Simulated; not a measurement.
**AlGa+ (doublet): inputs that go wrong**

4 inputs are run for AlGa+ (doublet) as typed; the log has to tell whether the result can be used and what must change.

Method: the settings change from run to run; program: unnamed code, Gaussian basis.

8 further runs of the same task are left out: 3 that didn't finish, 5 set aside as unsound or not needed.

## Step 1: What is computed

The geometry is a PBE0/def2-TZVP stationary point (not a proven minimum) of the parent state, kept for this charge and spin. No spin-orbit coupling is included. The filled d shell of Ga may be among the frozen orbitals whatever the setting's name suggests; the logs give the count.

2 atoms, charge 1, spin multiplicity 2.

Atoms are counted from 1 here; the program's logs count them from 0.

No contacts short enough for the rule that draws bonds.

## Step 2: Attempt 1

in.yaml

```yaml
crystal:
  periodic: [false, false, false]
  atoms:
    - {symbol: Al, position_ang: [0.000000, 0.000000, 0.000000]}
    - {symbol: Ga, position_ang: [0.000000, 0.000000, 3.018500]}
basis:
  gaussian: {orbitals: 6-31G}
total_charge: 1
magnetization: {spin_polarized: false, initial_magnetization: 1}
hamiltonian: {pseudopotentials: {relativity: scalar}}
correlation: {method: sc_nevpt2, electrons: valence, active_space: {window: {electrons: 1, orbitals: 5}}}
output: {forces: true}
```

The run is started by

```console
$ dft run in.yaml --threads 1 --pin off --events-out ev --progress --plain --max-ram 2393MiB
```

The log of the run:

```text
Functional definition: HF
  name "HF"
  cite "Fock, Z. Phys. 61, 126 (1930) doi:10.1007/BF01340294"
  parent pbe
  exchange = exact_x
  correlation = 0
392 factors; integrals over basis functions are off by at most 2.0e-4 eV
mean field evaluation 1: about -59326.4302 eV, gradient 6.4e0 eV
mean field evaluation 2: about -59326.4383 eV, gradient 6.4e0 eV
mean field evaluation 4: about -59326.5058 eV, gradient 5.7e-1 eV
mean field evaluation 8: about -59326.5094 eV, gradient 1.1e-2 eV
mean field evaluation 16: about -59325.8552 eV, gradient 3.3e-1 eV
mean field evaluation 32: about -59325.6373 eV, gradient 3.5e0 eV
mean field evaluation 64: about -59325.7953 eV, gradient 6.0e0 eV
mean field -59326.50944762 eV, -2180.2090092477 hartree, gradient 2.6e-6 eV, S^2 0.750000; 9 other end points of the search recorded, 0 dependent functions left out
reference -59326.50944762 eV, -2180.2090092477 hartree; 22, 21 occupied and 20, 21 virtual orbitals, 392 factors
state -59326.50944762 eV, -2180.2090092477 hartree
state -59326.50944762 eV, -2180.2090092477 hartree; corrected -59332.30518882 eV, -2180.4219988084 hartree
WARN: 4 active orbitals are nearly empty or full. The corrections depend on them more than the energy does, and are more stable in an active space without them
the calculation of the forces begins
Error: an active orbital is full or empty, and SC-NEVPT2 has no forces then: leave it out of the active space
```

Run time: 1.6 s. Hardware: 1 thread of Intel Xeon Platinum 8488C, shared host.

**Diagnosis.** The run stopped with an error. It says: «an active orbital is full or empty, and SC-NEVPT2 has no forces then: leave it out of the active space». Cure: drop the forces, or choose an active space whose orbitals are all partly filled.

## Step 3: Attempt 2

in.yaml

```yaml
crystal:
  periodic: [false, false, false]
  atoms:
    - {symbol: Al, position_ang: [0.000000, 0.000000, 0.000000]}
    - {symbol: Ga, position_ang: [0.000000, 0.000000, 3.018500]}
basis:
  gaussian: {orbitals: "6-31G*", point_charges: [{charge: -1.00, position_ang: [2.630, -0.593, 0.063]}]}
total_charge: 1
magnetization: {spin_polarized: false, initial_magnetization: 1}
hamiltonian: {xc: {name: B3LYP}}
correlation: {method: mp2, frozen_orbitals: {Al: 9}}
```

Same command.

The log of the run:

```text
Functional definition: B3LYP
  name "B3LYP"
  cite "Stephens, Devlin, Chabalowski & Frisch, J. Phys. Chem. 98, 11623 (1994) doi:10.1021/j100096a001"
  cite "Becke, Phys. Rev. A 38, 3098 (1988) doi:10.1103/PhysRevA.38.3098"
  cite "Lee, Yang & Parr, Phys. Rev. B 37, 785 (1988) doi:10.1103/PhysRevB.37.785"
  cite "Vosko, Wilk & Nusair, Can. J. Phys. 58, 1200 (1980) doi:10.1139/p80-159"
  parameter a0 = 0.2
  parameter ax = 0.72
  parameter ac = 0.81
  exchange = (1 - a0 - ax)*slater_x + ax*b88_x + a0*exact_x
  correlation = (1 - ac)*vwn_rpa_c + ac*lyp_c
Error: "frozen_orbitals" has no count for Ga
```

Run time: 0.06 s. Hardware: 1 thread of Intel Xeon Platinum 8488C, shared host.

**Diagnosis.** The run was refused. The frozen-orbital counts are incomplete or too large. Cure: leave frozen_orbitals out, or give each element a count that its core has.

## Step 4: Attempt 3

in.yaml

```yaml
crystal:
  periodic: [false, false, false]
  atoms:
    - {symbol: Al, position_ang: [0.000000, 0.000000, 0.000000]}
    - {symbol: Ga, position_ang: [0.000000, 0.000000, 3.018500]}
basis:
  gaussian: {orbitals: cc-pVDZ}
total_charge: 1
magnetization: {spin_polarized: false, initial_magnetization: 1}
correlation: {method: fic_mrcisd_q, electrons: valence, active_space: {window: {electrons: 3, orbitals: 3}, states: [{multiplicity: 2, weights: [1, 1]}], root: 2}}
scf: {omitted_lower_state_checks: [cluster_reference]}
```

The command is unchanged.

The log of the run:

```text
Error: the active space averages no state 2, counted from zero
```

Wall time 0.03 s (1 thread of Intel Xeon Platinum 8488C, shared host).

What is wrong: The run was refused. The root asked for lies beyond the states averaged. Cure: average more states or name a lower root.

## Step 5: Attempt 4

in.yaml

```yaml
crystal:
  periodic: [false, false, false]
  atoms:
    - {symbol: Al, position_ang: [0.000000, 0.000000, 0.000000]}
    - {symbol: Ga, position_ang: [0.000000, 0.000000, 3.018500]}
basis:
  gaussian: {orbitals: cc-pVDZ}
total_charge: 1
magnetization: {spin_polarized: false, initial_magnetization: 1}
correlation: {method: sc_nevpt2, electrons: outside_noble_gas, active_space: {window: {electrons: 7, orbitals: 2}}}
```

Same command.

The log of the run:

```text
Functional definition: HF
  name "HF"
  cite "Fock, Z. Phys. 61, 126 (1930) doi:10.1007/BF01340294"
  parent pbe
  exchange = exact_x
  correlation = 0
506 factors; integrals over basis functions are off by at most 9.8e-4 eV
mean field evaluation 1: about -58909.6866 eV, gradient 3.2e0 eV
mean field evaluation 2: about -58909.7003 eV, gradient 3.3e0 eV
mean field evaluation 4: about -58909.7753 eV, gradient 2.5e-1 eV
mean field evaluation 8: about -58909.7767 eV, gradient 3.0e-6 eV
mean field evaluation 16: about -58909.1268 eV, gradient 4.2e-4 eV
mean field evaluation 32: about -58909.4397 eV, gradient 1.5e0 eV
mean field evaluation 64: about -58909.1268 eV, gradient 1.8e-6 eV
mean field -58909.77670617 eV, -2164.8943634710 hartree, gradient 2.6e-6 eV, S^2 0.750000; 9 other end points of the search recorded, 0 dependent functions left out
reference -58909.77670617 eV, -2164.8943634710 hartree; 22, 21 occupied and 23, 24 virtual orbitals, 506 factors
Error: 7 electrons in 2 orbitals form no window around the highest filled level of the reference
```

It took 1.3 s on 1 thread of Intel Xeon Platinum 8488C, shared host.

Diagnosis: The run stopped with an error. The active window can't be built from these electrons and orbitals. Cure: choose counts that fit the spin, the electrons and the basis.

## Step 6: Summary

```csv
attempt,level,ended,cause,time
1,"NEVPT2(1,5)/6-31G",stopped by an error,"an active orbital is full or empty, and SC-NEVPT2 has no forces then: leave it out of the active space",1.6 s
2,MP2/6-31G*,refused,the frozen-orbital counts are incomplete or too large,0.06 s
3,"MRCISD+Q(3,3)/cc-pVDZ",refused,the root asked for lies beyond the states averaged,0.03 s
4,"NEVPT2(7,2)/cc-pVDZ",stopped by an error,the active window can't be built from these electrons and orbitals,1.3 s
```

2 stopped by an error, 2 refused.
